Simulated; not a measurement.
# ScIr3: a relaxation, part 2 of 2

Aim: relax the cell and atoms of ScIr3.

DFT PBEsol, scalar-relativistic, plane waves, PAW. Earlier steps stand in the parts before.

### 3 Relaxing cell and atoms

input.yaml

```yaml
crystal:
  lattice:
    - [3.9276704, 0.0, 0.0]
    - [0.0, 3.9276704, 0.0]
    - [0.0, 0.0, 3.9276704]
  atoms:
    - { symbol: Sc, position: [0.0, 0.0, 0.0] }
    - { symbol: Ir, position: [0.0, 0.5, 0.5] }
    - { symbol: Ir, position: [0.5, 0.5, 0.0] }
    - { symbol: Ir, position: [0.5, 0.0, 0.5] }
basis:
  ecutwfc: 420
kpoints:
  mp_grid: { grid: [10, 10, 10] }
hamiltonian:
  xc: pbesol
scf:
  occupations: { method: gaussian, width: 0.1 }
output:
  forces: true
  stress: true
  eigenvalues: true
  write_density: true
  write_potential: true
  elf: true
  volumetric_format: npy
relax:
  adjacent_minimum: "off"
  f_tol: 0.005
  max_steps: 80
  cell: { stress_tol: 0.05 }
```

The run is started by

```bash
> dft run input.yaml --threads 2 --pin off --max-ram 5120MiB --backend cpu --events-out ev --progress --plain --runs-dir out
```

Output:

```text
Warning: RAYON_NUM_THREADS=2 ignored (pool sized by the plan → 2); use --threads N
Engine: dft, aarch64-unknown-linux-gnu
Pseudopotentials: kind: paw
Pseudopotential: Sc, paw, valence charge 11, recommended cutoff 420 eV (normal), Sc.paw
Pseudopotential: Ir, paw, valence charge 17, recommended cutoff 420 eV (normal), Ir.paw
Functional definition: PBEsol
  exchange = pbesol_x
  correlation = pbesol_c
Crystal: 4 atoms, lattice volume = 60.591 Å³
Basis set: ecut = 420 eV, 1213 PW (Γ), exchange–correlation on 54×54×54 points (8 copies of the dense FFT grid, shifted against one another)
Bands: 38, of which v1, the nominal top of the filled ones, is band 31 counted from 1 (30 counted from 0)
Symmetry: 48 space group operations
Space group: Pm-3m (ITA 221), of the structure as read, at distance tolerance 3.9e-5 Å
k-points: 56 of 1000
Non-local potential: Sc, projectors of the file, l = 0: 3, l = 1: 2, l = 2: 3, l = 3: 1
Non-local potential: Ir, projectors of the file, l = 0: 3, l = 1: 2, l = 2: 2, l = 3: 1
PAW form: soft (Blöchl's): semilocal exchange-correlation on the pseudo side does not see the compensation charge
PAW frozen core: Sc, regenerated for the run's functional, and the local potential with it (the file was generated under x = pbe(κ = 0.804, μ = 0.2195149727645171), c = pbe(β = 0.06672455060314922))
PAW frozen core: Ir, regenerated for the run's functional, and the local potential with it (the file was generated under x = pbe(κ = 0.804, μ = 0.2195149727645171), c = pbe(β = 0.06672455060314922))
PAW one-centre angular grid: Sc, 590 points (default); XC on 64 Gauss nodes
PAW one-centre angular grid: Ir, 590 points (default); XC on 64 Gauss nodes
Initial density: superposition of atomic densities (neutral atoms: chi_scale 0, normalization atom), corrected by the library's trained network
Initial wavefunctions: pseudopotential atomic-orbital guess
Functional: x = pbesol(κ = 0.804, μ = 0.12345679012345678), c = pbesol(β = 0.046)
SCF iter   1: F=—  HF=-37510.833155 eV  |F-HF|=—  |Δ(HF+E_count)|=         —  Δρ=6.29e-3  dr2=1.17e-2  ethr=1.77e-3  ⟨swp⟩=4.0  Hψ=6527  notcnv=0
preconditioner: auto → Kerker (q_TF=auto, 2.739 Å⁻¹)  [metal: Δε(μ)=0.017 eV  Ē_g=9.818 eV  σ=0.100 eV  W_gap=0.10  n_scr=18 (ndim 8)  ℏωp=28.6 eV  f_vac=0.000  D(μ)=4.61/eV (n_scr^D=56)]
SCF iter   2: F=—  HF=-37510.833044 eV  |F-HF|=—  |Δ(HF+E_count)|=   1.11e-4  Δρ=3.15e-3  dr2=3.35e-3  ethr=1.89e-5  ⟨swp⟩=2.0  Hψ=3352  notcnv=0  defer=4
SCF iter   3: F=—  HF=-37510.832330 eV  |F-HF|=—  |Δ(HF+E_count)|=   7.14e-4  Δρ=4.69e-4  dr2=1.00e-4  ethr=5.40e-6  ⟨swp⟩=2.0  Hψ=3065  notcnv=0  defer=4
SCF iter   4: F=—  HF=-37510.832313 eV  |F-HF|=—  |Δ(HF+E_count)|=   1.75e-5  Δρ=1.07e-4  dr2=8.46e-6  ethr=1.62e-7  ⟨swp⟩=2.2  Hψ=2530  notcnv=0  defer=4
SCF iter   5: F=—  HF=-37510.832273 eV  |F-HF|=—  |Δ(HF+E_count)|=   3.99e-5  Δρ=3.24e-5  dr2=7.16e-7  ethr=1.36e-8  ⟨swp⟩=2.0  Hψ=2754  notcnv=0  defer=4
SCF iter   6: F=-37510.832273 eV  HF=-37510.832273 eV  |F-HF|=4.92e-9  |Δ(HF+E_count)|=   1.37e-7  Δρ=6.02e-6  dr2=1.53e-8  ethr=1.61e-10  ⟨swp⟩=10.1  Hψ=12756  notcnv=0
SCF 1 converged in 6 iterations: F = -37510.832273 eV  dr2 = 1.53e-8
relax step   1: F+E_penalty+E_count = -37510.83227258 eV  Δ(F+E_penalty+E_count) = +0.000e0 eV  max|allowed force component| = 3.298e-29 eV/Å  Δτ_max = 0.0000 Å  P = -6.223 GPa  Ω = 60.591 Å³  (6 SCF iters, dr2 threshold 1.00e-7 eV, accepted)
Crystal: 4 atoms, lattice volume = 56.579 Å³
Basis set: ecut = 420 eV, 1141 PW (Γ), exchange–correlation on 54×54×54 points (8 copies of the dense FFT grid, shifted against one another)
Initial density: handed on by an earlier stage of this run
Initial wavefunctions: those handed on with the density
iter 1 solved again at ethr=3.03e-4 eV; its pass at ethr=3.10e-3 eV (dr2=1.88e-1 eV) is discarded
SCF iter   1: F=—  HF=-37510.791490 eV  |F-HF|=—  |Δ(HF+E_count)|=         —  Δρ=1.27e-2  dr2=1.90e-1  ethr=3.03e-4  ⟨swp⟩=1.2  Hψ=8967  notcnv=0
preconditioner: auto → Kerker (q_TF=auto, 2.770 Å⁻¹)  [metal: Δε(μ)=0.014 eV  Ē_g=10.174 eV  σ=0.100 eV  W_gap=0.08  n_scr=18 (ndim 8)  ℏωp=29.6 eV  f_vac=0.000  D(μ)=4.41/eV (n_scr^D=56)]
SCF iter   2: F=—  HF=-37510.771589 eV  |F-HF|=—  |Δ(HF+E_count)|=   1.99e-2  Δρ=6.95e-3  dr2=6.47e-2  ethr=3.03e-4  ⟨swp⟩=2.0  Hψ=2373  notcnv=0
SCF iter   3: F=—  HF=-37510.760800 eV  |F-HF|=—  |Δ(HF+E_count)|=   1.08e-2  Δρ=1.21e-3  dr2=1.71e-3  ethr=1.04e-4  ⟨swp⟩=2.0  Hψ=2863  notcnv=0
SCF iter   4: F=—  HF=-37510.760401 eV  |F-HF|=—  |Δ(HF+E_count)|=   3.99e-4  Δρ=2.07e-4  dr2=1.12e-5  ethr=2.76e-6  ⟨swp⟩=2.0  Hψ=2930  notcnv=0
SCF iter   5: F=—  HF=-37510.760361 eV  |F-HF|=—  |Δ(HF+E_count)|=   3.96e-5  Δρ=3.25e-5  dr2=7.56e-7  ethr=1.80e-8  ⟨swp⟩=2.3  Hψ=3219  notcnv=0
SCF iter   6: F=-37510.760361 eV  HF=-37510.760361 eV  |F-HF|=1.02e-8  |Δ(HF+E_count)|=   1.23e-7  Δρ=7.94e-6  dr2=3.02e-8  ethr=6.45e-10  ⟨swp⟩=8.4  Hψ=13002  notcnv=0
SCF 2 converged in 6 iterations: F = -37510.760361 eV  dr2 = 3.02e-8
relax step   2: F+E_penalty+E_count = -37510.76036098 eV  Δ(F+E_penalty+E_count) = +7.191e-2 eV  max|allowed force component| = 1.952e-29 eV/Å  Δτ_max = 0.0000 Å  P = +13.344 GPa  Ω = 56.579 Å³  energy of the carried Pulay correction = +1.268e-3 eV  (6 SCF iters, dr2 threshold 4.00e-7 eV, rejected (line search))
Crystal: 4 atoms, lattice volume = 59.254 Å³
Basis set: ecut = 420 eV, 1189 PW (Γ), exchange–correlation on 54×54×54 points (8 copies of the dense FFT grid, shifted against one another)
iter 1 solved again at ethr=1.39e-4 eV; its pass at ethr=3.10e-3 eV (dr2=8.63e-2 eV) is discarded
SCF iter   1: F=—  HF=-37510.876495 eV  |F-HF|=—  |Δ(HF+E_count)|=         —  Δρ=8.31e-3  dr2=8.70e-2  ethr=1.39e-4  ⟨swp⟩=1.0  Hψ=8926  notcnv=0
preconditioner: auto → Kerker (q_TF=auto, 2.749 Å⁻¹)  [metal: Δε(μ)=0.020 eV  Ē_g=9.973 eV  σ=0.100 eV  W_gap=0.11  n_scr=18 (ndim 8)  ℏωp=28.9 eV  f_vac=0.000  D(μ)=4.43/eV (n_scr^D=56)]
SCF iter   2: F=—  HF=-37510.866752 eV  |F-HF|=—  |Δ(HF+E_count)|=   9.74e-3  Δρ=4.54e-3  dr2=2.98e-2  ethr=1.39e-4  ⟨swp⟩=1.1  Hψ=2137  notcnv=0
SCF iter   3: F=—  HF=-37510.861575 eV  |F-HF|=—  |Δ(HF+E_count)|=   5.18e-3  Δρ=7.71e-4  dr2=5.55e-4  ethr=4.81e-5  ⟨swp⟩=2.0  Hψ=2703  notcnv=0
SCF iter   4: F=—  HF=-37510.861442 eV  |F-HF|=—  |Δ(HF+E_count)|=   1.34e-4  Δρ=1.30e-4  dr2=1.44e-5  ethr=8.95e-7  ⟨swp⟩=2.0  Hψ=2948  notcnv=0
SCF iter   5: F=—  HF=-37510.861395 eV  |F-HF|=—  |Δ(HF+E_count)|=   4.72e-5  Δρ=2.83e-5  dr2=4.74e-7  ethr=2.32e-8  ⟨swp⟩=2.1  Hψ=2880  notcnv=0
SCF iter   6: F=—  HF=-37510.861394 eV  |F-HF|=—  |Δ(HF+E_count)|=   4.45e-7  Δρ=5.44e-6  dr2=2.16e-8  ethr=7.64e-10  ⟨swp⟩=2.0  Hψ=2801  notcnv=0
SCF iter   7: F=—  HF=-37510.861394 eV  |F-HF|=—  |Δ(HF+E_count)|=   4.60e-9  Δρ=1.08e-6  dr2=7.40e-10  ethr=3.49e-11  ⟨swp⟩=2.0  Hψ=2920  notcnv=0
SCF iter   8: F=-37510.861394 eV  HF=-37510.861394 eV  |F-HF|=4.37e-11  |Δ(HF+E_count)|=  1.75e-10  Δρ=2.10e-7  dr2=2.98e-11  ethr=1.00e-12  ⟨swp⟩=5.8  Hψ=9235  notcnv=0
SCF 3 converged in 8 iterations: F = -37510.861394 eV  dr2 = 2.98e-11
relax step   3: F+E_penalty+E_count = -37510.86139424 eV  Δ(F+E_penalty+E_count) = -2.912e-2 eV  max|allowed force component| = 9.561e-30 eV/Å  Δτ_max = 0.0000 Å  P = -0.537 GPa  Ω = 59.254 Å³  energy of the carried Pulay correction = +4.129e-4 eV  (8 SCF iters, accepted)
Crystal: 4 atoms, lattice volume = 59.138 Å³
iter 1 solved again at ethr=2.49e-7 eV; its pass at ethr=3.10e-3 eV (dr2=1.54e-4 eV) is discarded
SCF iter   1: F=—  HF=-37510.861701 eV  |F-HF|=—  |Δ(HF+E_count)|=         —  Δρ=3.62e-4  dr2=1.63e-4  ethr=2.49e-7  ⟨swp⟩=2.7  Hψ=8485  notcnv=0
preconditioner: auto → Kerker (q_TF=auto, 2.750 Å⁻¹)  [metal: Δε(μ)=0.023 eV  Ē_g=9.949 eV  σ=0.100 eV  W_gap=0.13  n_scr=18 (ndim 8)  ℏωp=29.0 eV  f_vac=0.000  D(μ)=4.49/eV (n_scr^D=56)]
SCF iter   2: F=—  HF=-37510.861638 eV  |F-HF|=—  |Δ(HF+E_count)|=   6.33e-5  Δρ=1.95e-4  dr2=5.47e-5  ethr=2.49e-7  ⟨swp⟩=1.0  Hψ=2130  notcnv=0
SCF iter   3: F=—  HF=-37510.861629 eV  |F-HF|=—  |Δ(HF+E_count)|=   9.32e-6  Δρ=3.29e-5  dr2=1.25e-6  ethr=8.83e-8  ⟨swp⟩=1.8  Hψ=2446  notcnv=0
iter 4 did not close the SCF: its close was put off for the readings that it lacked (scf_convergence_deferred on its scf_iter line)
SCF iter   4: F=-37510.861628 eV  HF=-37510.861628 eV  |F-HF|=5.76e-9  |Δ(HF+E_count)|=   3.09e-7  Δρ=5.52e-6  dr2=1.53e-8  ethr=2.01e-9  ⟨swp⟩=2.0  Hψ=2916  notcnv=0
iter 5 did not close the SCF: its close was put off for the readings that it lacked (scf_convergence_deferred on its scf_iter line)
SCF iter   5: F=-37510.861628 eV  HF=-37510.861628 eV  |F-HF|=1.75e-10  |Δ(HF+E_count)|=   1.75e-9  Δρ=8.87e-7  dr2=4.54e-10  ethr=2.46e-11  ⟨swp⟩=2.2  Hψ=2961  notcnv=0
SCF iter   6: F=-37510.861628 eV  HF=-37510.861628 eV  |F-HF|=7.28e-12  |Δ(HF+E_count)|=  5.09e-11  Δρ=2.18e-7  dr2=3.06e-11  ethr=1.00e-12  ⟨swp⟩=4.0  Hψ=9679  notcnv=0
SCF 4 converged in 6 iterations: F = -37510.861628 eV  dr2 = 3.06e-11
relax step   4: F+E_penalty+E_count = -37510.86162828 eV  Δ(F+E_penalty+E_count) = -2.340e-4 eV  max|allowed force component| = 1.242e-29 eV/Å  Δτ_max = 0.0000 Å  P = -0.005 GPa  Ω = 59.138 Å³  energy of the carried Pulay correction = +4.493e-4 eV  (6 SCF iters, dr2 threshold 4.00e-7 eV, accepted)
Initial wavefunctions: pseudopotential atomic-orbital guess (no wavefunctions were taken with the density)
iter 1 solved again at ethr=2.34e-8 eV; its pass at ethr=3.10e-3 eV (dr2=1.45e-5 eV) is discarded
SCF iter   1: F=—  HF=-37510.861158 eV  |F-HF|=—  |Δ(HF+E_count)|=         —  Δρ=6.39e-5  dr2=3.85e-7  ethr=2.34e-8  ⟨swp⟩=3.1  Hψ=12040  notcnv=0
preconditioner: auto → Kerker (q_TF=auto, 2.750 Å⁻¹)  [metal: Δε(μ)=0.023 eV  Ē_g=9.951 eV  σ=0.100 eV  W_gap=0.13  n_scr=18 (ndim 8)  ℏωp=29.0 eV  f_vac=0.000  D(μ)=4.48/eV (n_scr^D=56)]
SCF iter   2: F=—  HF=-37510.861113 eV  |F-HF|=—  |Δ(HF+E_count)|=   4.41e-5  Δρ=3.35e-5  dr2=9.92e-8  ethr=6.21e-10  ⟨swp⟩=2.2  Hψ=3849  notcnv=0
SCF iter   3: F=—  HF=-37510.861113 eV  |F-HF|=—  |Δ(HF+E_count)|=   3.68e-9  Δρ=1.61e-6  dr2=3.95e-10  ethr=1.60e-10  ⟨swp⟩=3.0  Hψ=3853  notcnv=0
iter 4 did not close the SCF: its close was put off for the readings that it lacked (scf_convergence_deferred on its scf_iter line)
SCF iter   4: F=-37510.861113 eV  HF=-37510.861113 eV  |F-HF|=4.37e-11  |Δ(HF+E_count)|=  1.24e-10  Δρ=2.48e-7  dr2=3.87e-11  ethr=1.00e-12  ⟨swp⟩=2.5  Hψ=3504  notcnv=0
iter 5 did not close the SCF: its close was put off for the readings that it lacked (scf_convergence_deferred on its scf_iter line)
SCF iter   5: F=-37510.861113 eV  HF=-37510.861113 eV  |F-HF|=2.18e-11  |Δ(HF+E_count)|=  7.28e-12  Δρ=4.14e-8  dr2=1.38e-12  ethr=1.00e-12  ⟨swp⟩=1.0  Hψ=2128  notcnv=0
iter 6 did not close the SCF: its close was put off for the readings that it lacked (scf_convergence_deferred on its scf_iter line)
SCF iter   6: F=-37510.861113 eV  HF=-37510.861113 eV  |F-HF|=7.28e-12  |Δ(HF+E_count)|=  1.46e-11  Δρ=1.05e-8  dr2=6.46e-14  ethr=1.00e-12  ⟨swp⟩=1.0  Hψ=2128  notcnv=0
iter 7 did not close the SCF: its close was put off for the readings that it lacked (scf_convergence_deferred on its scf_iter line)
SCF iter   7: F=-37510.861113 eV  HF=-37510.861113 eV  |F-HF|=0.00e0  |Δ(HF+E_count)|=  1.46e-11  Δρ=1.44e-9  dr2=7.48e-16  ethr=1.00e-12  ⟨swp⟩=1.0  Hψ=2128  notcnv=0
SCF iter   8: F=-37510.861113 eV  HF=-37510.861113 eV  |F-HF|=0.00e0  |Δ(HF+E_count)|=  7.28e-12  Δρ=1.93e-10  dr2=1.19e-17  ethr=1.00e-12  ⟨swp⟩=1.9  Hψ=4788  notcnv=0
SCF 5 converged in 8 iterations: F = -37510.861113 eV  dr2 = 1.19e-17
relax step   5: F+E_penalty+E_count = -37510.86111346 eV  Δ(F+E_penalty+E_count) = +5.148e-4 eV  max|allowed force component| = 1.784e-29 eV/Å  Δτ_max = 0.0000 Å  P = +0.007 GPa  Ω = 59.138 Å³  stress off target by 7.41e-3 GPa  SCF on the basis re-selected at this cell (its energy is not comparable with the rows above)  (8 SCF iters)
basis re-selected at this cell: Δ(F+E_penalty+E_count) = +5.148e-4 eV, ΔP = +0.013 GPa vs the last step (what re-selecting the basis moved, of the pressure what is left beyond the Pulay correction that the steps carried, after the strain that the cell walked since its last selection, with what the two solves' SCF thresholds leave and, on support functions, any second-order correction that the steps lacked; it is no measure of the basis error at this ecutwfc). This SCF's stress stands 7.41e-3 GPa from its target on what of the cell is left free (relax.cell.stress_tol is 5.00e-2 GPa) and its largest allowed force component is 1.78e-29 eV/Å (relax.f_tol is 5.00e-3 eV/Å): within both
SCF converged after 8 iterations
Free energy (F): -37510.861113 eV
Harris-Foulkes:  -37510.861113 eV  (|F-HF|=0.00e0)
Internal energy: -37510.838699 eV  (E = F + TS)
E sigma→0 (E₀):  -37510.849906 eV
Entropy (-TS):   -0.022414 eV (-5.604 meV/atom)
Fermi energy:    21.696257 eV
--- Per-component energies (eV) ---
  E_band       = -435.278789
  E_kinetic    = 2136.308828
  E_local      = -4170.511083  (includes V_loc(G=0)·N_el)
  E_nonlocal   = 312.417580
  E_hartree    = 1568.995876
  E_xc         = -905.383006
  E_vxc        = -1031.067445  (∫ρ·V_xc dr)
  E_paw        = -28198.746589  (= ΣΔE_a)
  E_vpaw       = -820.418579  (= ΣTr[D̂ρ^β])
  E_aug_tail   = 0.000159  (compensation charges beyond the density's cutoff)
  E_ewald      = -8254.845342
  E_core_change = 0.924879  (= ΣΔE_core)
  E_smearing   = -0.022414  (= −TS)
  E_closure    = -0.000000  (closes the sum)
  Σ components = -37510.861113   (vs F -37510.861113, Δ=0.00e0)
--- Forces (eV/Å), atoms counted from 1 ---
  atom   1  Sc    -0.00000000     0.00000000     0.00000000
  atom   2  Ir    -0.00000000     0.00000000     0.00000000
  atom   3  Ir    -0.00000000    -0.00000000     0.00000000
  atom   4  Ir    -0.00000000     0.00000000    -0.00000000
  max |Σ_I F_I| component: 2.78e-29 eV/Å
--- Stress (GPa, compression-positive) ---
        0.007412       0.000000      -0.000000
        0.000000       0.007412      -0.000000
       -0.000000      -0.000000       0.007412
  P = ⅓ Tr σ = 0.0074 GPa (0.074 kbar)
--- Band table (eV; the first three rows and the last of 56) ---
  k-point 0: bands = ["-70.2348", "-70.1808", "-70.1808", "-27.3305", "-27.3305", "-27.3305", "-26.9787", "-26.9787", "-26.9787", "-26.8628", "-26.8628", "-26.8628", "-26.1937", "-5.0021", "-5.0021", "-5.0021", "12.4856", "15.3809", "15.7881", "15.7881", "16.0994", "16.0994", "16.0994", "19.7737", "19.7737", "19.7737", "21.8538", "21.8538", "23.2327", "23.7679", "23.7679", "23.7679", "24.6751", "24.6751", "24.6751", "26.2365", "26.2365", "27.3040"]
  k-point 1: bands = ["-70.2336", "-70.1819", "-70.1808", "-27.3244", "-27.3244", "-27.3218", "-26.9806", "-26.9806", "-26.9793", "-26.8788", "-26.8672", "-26.8672", "-26.1872", "-5.0106", "-5.0037", "-5.0037", "12.6261", "15.4748", "15.8487", "15.9095", "16.1500", "16.1931", "16.1931", "19.6797", "19.8181", "19.8181", "21.7142", "21.8689", "22.9435", "22.9435", "23.0807", "23.7684", "23.9890", "25.1773", "25.1773", "26.1572", "26.2487", "27.2945"]
  k-point 2: bands = ["-70.2303", "-70.1853", "-70.1807", "-27.3076", "-27.3076", "-27.2962", "-26.9867", "-26.9867", "-26.9808", "-26.9227", "-26.8784", "-26.8784", "-26.1708", "-5.0329", "-5.0080", "-5.0080", "13.0337", "15.7360", "16.0109", "16.2608", "16.2945", "16.4713", "16.4713", "19.4238", "19.9226", "19.9226", "21.3213", "21.8040", "21.8040", "21.8934", "22.5973", "22.6463", "23.7697", "25.1963", "25.1963", "25.9503", "26.0396", "27.2717"]
  k-point 55: bands = ["-70.1986", "-70.1986", "-70.1986", "-27.5360", "-27.2195", "-27.2195", "-27.2195", "-26.9506", "-26.9506", "-26.8203", "-26.8203", "-26.8203", "-26.1870", "-5.0330", "-5.0330", "-5.0330", "15.2331", "15.2331", "15.2331", "16.1604", "18.6062", "18.6062", "18.6062", "19.6153", "19.6153", "19.6153", "20.5125", "20.5125", "21.5320", "22.5477", "22.5477", "22.5477", "23.2374", "23.2374", "23.2374", "25.6801", "25.6801", "25.6801"]
--- Relaxed structure (4 steps of the walk, 3 accepted, 1 SCFs on fresh bases) ---
  F+E_penalty+E_count = -37510.86111346 eV   max|allowed force component| = 1.784e-29 eV/Å   (the final SCF, on the basis selected at the relaxed cell)
  cell:  # Å, volume = 59.1380 Å³
    - [3.896028691344749, 3.871921659028505e-34, -1.2037062152420224e-34]
    - [2.5879683627703477e-34, 3.896028691344749, 0.0]
    - [-3.129636159629258e-34, 0.0, 3.896028691344749]
  atoms:
    - { symbol: Sc, position: [-3.042815993169959e-47, -1.4517251875810874e-48, 1.1613801500648698e-49] }
    - { symbol: Ir, position: [3.0255696518243655e-48, 0.5, 0.5] }
    - { symbol: Ir, position: [0.5, 0.5, 1.176016472440566e-49] }
    - { symbol: Ir, position: [0.5, -1.4432929434497856e-48, 0.5] }
```

Run time: 20 s. Hardware: 2 threads of Arm Neoverse V1, shared host; peak memory 0.42 GiB.

Step by step:

| step | E - E(step 1) (eV/cell) | largest force component (eV/Å) | pressure (GPa) | volume (Å³) |
| --- | --- | --- | --- | --- |
| 1 | 0.0000 | 0.0000 | -6.22 | 60.59 |
| 2 | 0.0719 | 0.0000 | 13.34 | 56.58 |
| 3 | -0.0291 | 0.0000 | -0.54 | 59.25 |
| 4 | -0.0294 | 0.0000 | -0.01 | 59.14 |
| 5 | -0.0288 | 0.0000 | 0.01 | 59.14 |

Step 1 is the start. Step 5 repeats the geometry before it on a plane-wave basis chosen anew for that cell, so its energy need not be comparable with the rows above. Step 2 was tried and not accepted.

|  | before | after | change |
| --- | --- | --- | --- |
| a (Å) | 3.928 | 3.896 | -0.8 % |
| b (Å) | 3.928 | 3.896 | -0.8 % |
| c (Å) | 3.928 | 3.896 | -0.8 % |
| volume (Å³/atom) | 15.15 | 14.78 | -2.4 % |
| shortest distance (Å) | 2.777 | 2.755 | -0.8 % |
| space group (0.01 Å) | Pm-3m | Pm-3m | same |

Forces and stress were held to the start's 48 operations: a distortion of lower symmetry was not tested.

Density in a lattice plane of the grid's cell (edges 3.90 and 3.90 Å, at 1.000 of the third edge), which holds Sc and Ir.

Values in e/Å³, 12 rows by 12 columns:
```
6.43 4.91 1.81 0.33 0.19 0.19 0.20 0.19 0.19 0.33 1.81 4.91
2.66 1.81 0.66 0.27 0.27 0.31 0.34 0.31 0.27 0.27 0.66 1.81
0.40 0.33 0.27 0.31 0.50 0.74 0.88 0.74 0.50 0.31 0.27 0.33
0.18 0.19 0.27 0.50 1.37 3.13 4.14 3.13 1.37 0.50 0.27 0.19
0.17 0.19 0.31 0.74 3.13 6.96 8.30 6.96 3.13 0.74 0.31 0.19
0.17 0.20 0.34 0.88 4.14 8.30 8.94 8.30 4.14 0.88 0.34 0.20
0.17 0.19 0.31 0.74 3.13 6.96 8.30 6.96 3.13 0.74 0.31 0.19
0.18 0.19 0.27 0.50 1.37 3.13 4.14 3.13 1.37 0.50 0.27 0.19
0.40 0.33 0.27 0.31 0.50 0.74 0.88 0.74 0.50 0.31 0.27 0.33
2.66 1.81 0.66 0.27 0.27 0.31 0.34 0.31 0.27 0.27 0.66 1.81
6.43 4.91 1.81 0.33 0.19 0.19 0.20 0.19 0.19 0.33 1.81 4.91
7.40 6.43 2.66 0.40 0.18 0.17 0.17 0.17 0.18 0.40 2.66 6.43
```
Columns run along the first of these edges and rows up along the second, over one cell in 12 and 12 even steps from the bottom left corner. Atoms in the plane (fractional): Sc at (1.00, 0.00), Ir at (0.50, 0.50).

ELF in the same plane.

Ten even steps from '0' (0.00) to '9' (0.75):
```
147985111223332211158974
789974112233333221147998
999742123333333332124799
765311234443334443211356
211112344444444444321111
001123455666666655432110
112234457888888875443221
223344467998889976444332
233333468886568886433333
333333468875357886433333
233333468886568886433333
223344467998889976444332
112234457888888875443221
001123455666666655432110
211112344444444444321111
765311234443334443211356
999742123333333332124799
789974112233333221147998
147985111223332211158974
015896211222322211269851
```
Columns run along the first of these edges and rows up along the second, over one cell in 24 and 20 even steps from the bottom left corner. Atoms in the plane (fractional): Sc at (1.00, 0.00), Ir at (0.50, 0.50).

Both are smooth fields of the valence electrons: close to the nuclei they are not physical.

### 4 What came out

The summary covers parts 1 to 2. Changes of volume or cell count from the first structure of part 1.

```
                                                               quantity                                                                      value
                                                           relaxed cell  a = 3.896 Å, b = 3.896 Å, c = 3.896 Å, α = 90.00°, β = 90.00°, γ = 90.00°
                                                   space group (0.01 Å)                                                            Pm-3m (No. 221)
                                                                 volume                                                              14.78 Å³/atom
formation energy (elements from runs with the same settings, not shown)                                                              -0.59 eV/atom
                                                        gap on the mesh                                                               none (metal)
```

**Reading.** Relaxation lowered the volume by 2.4 %. The runs treat Ir without spin-orbit coupling.
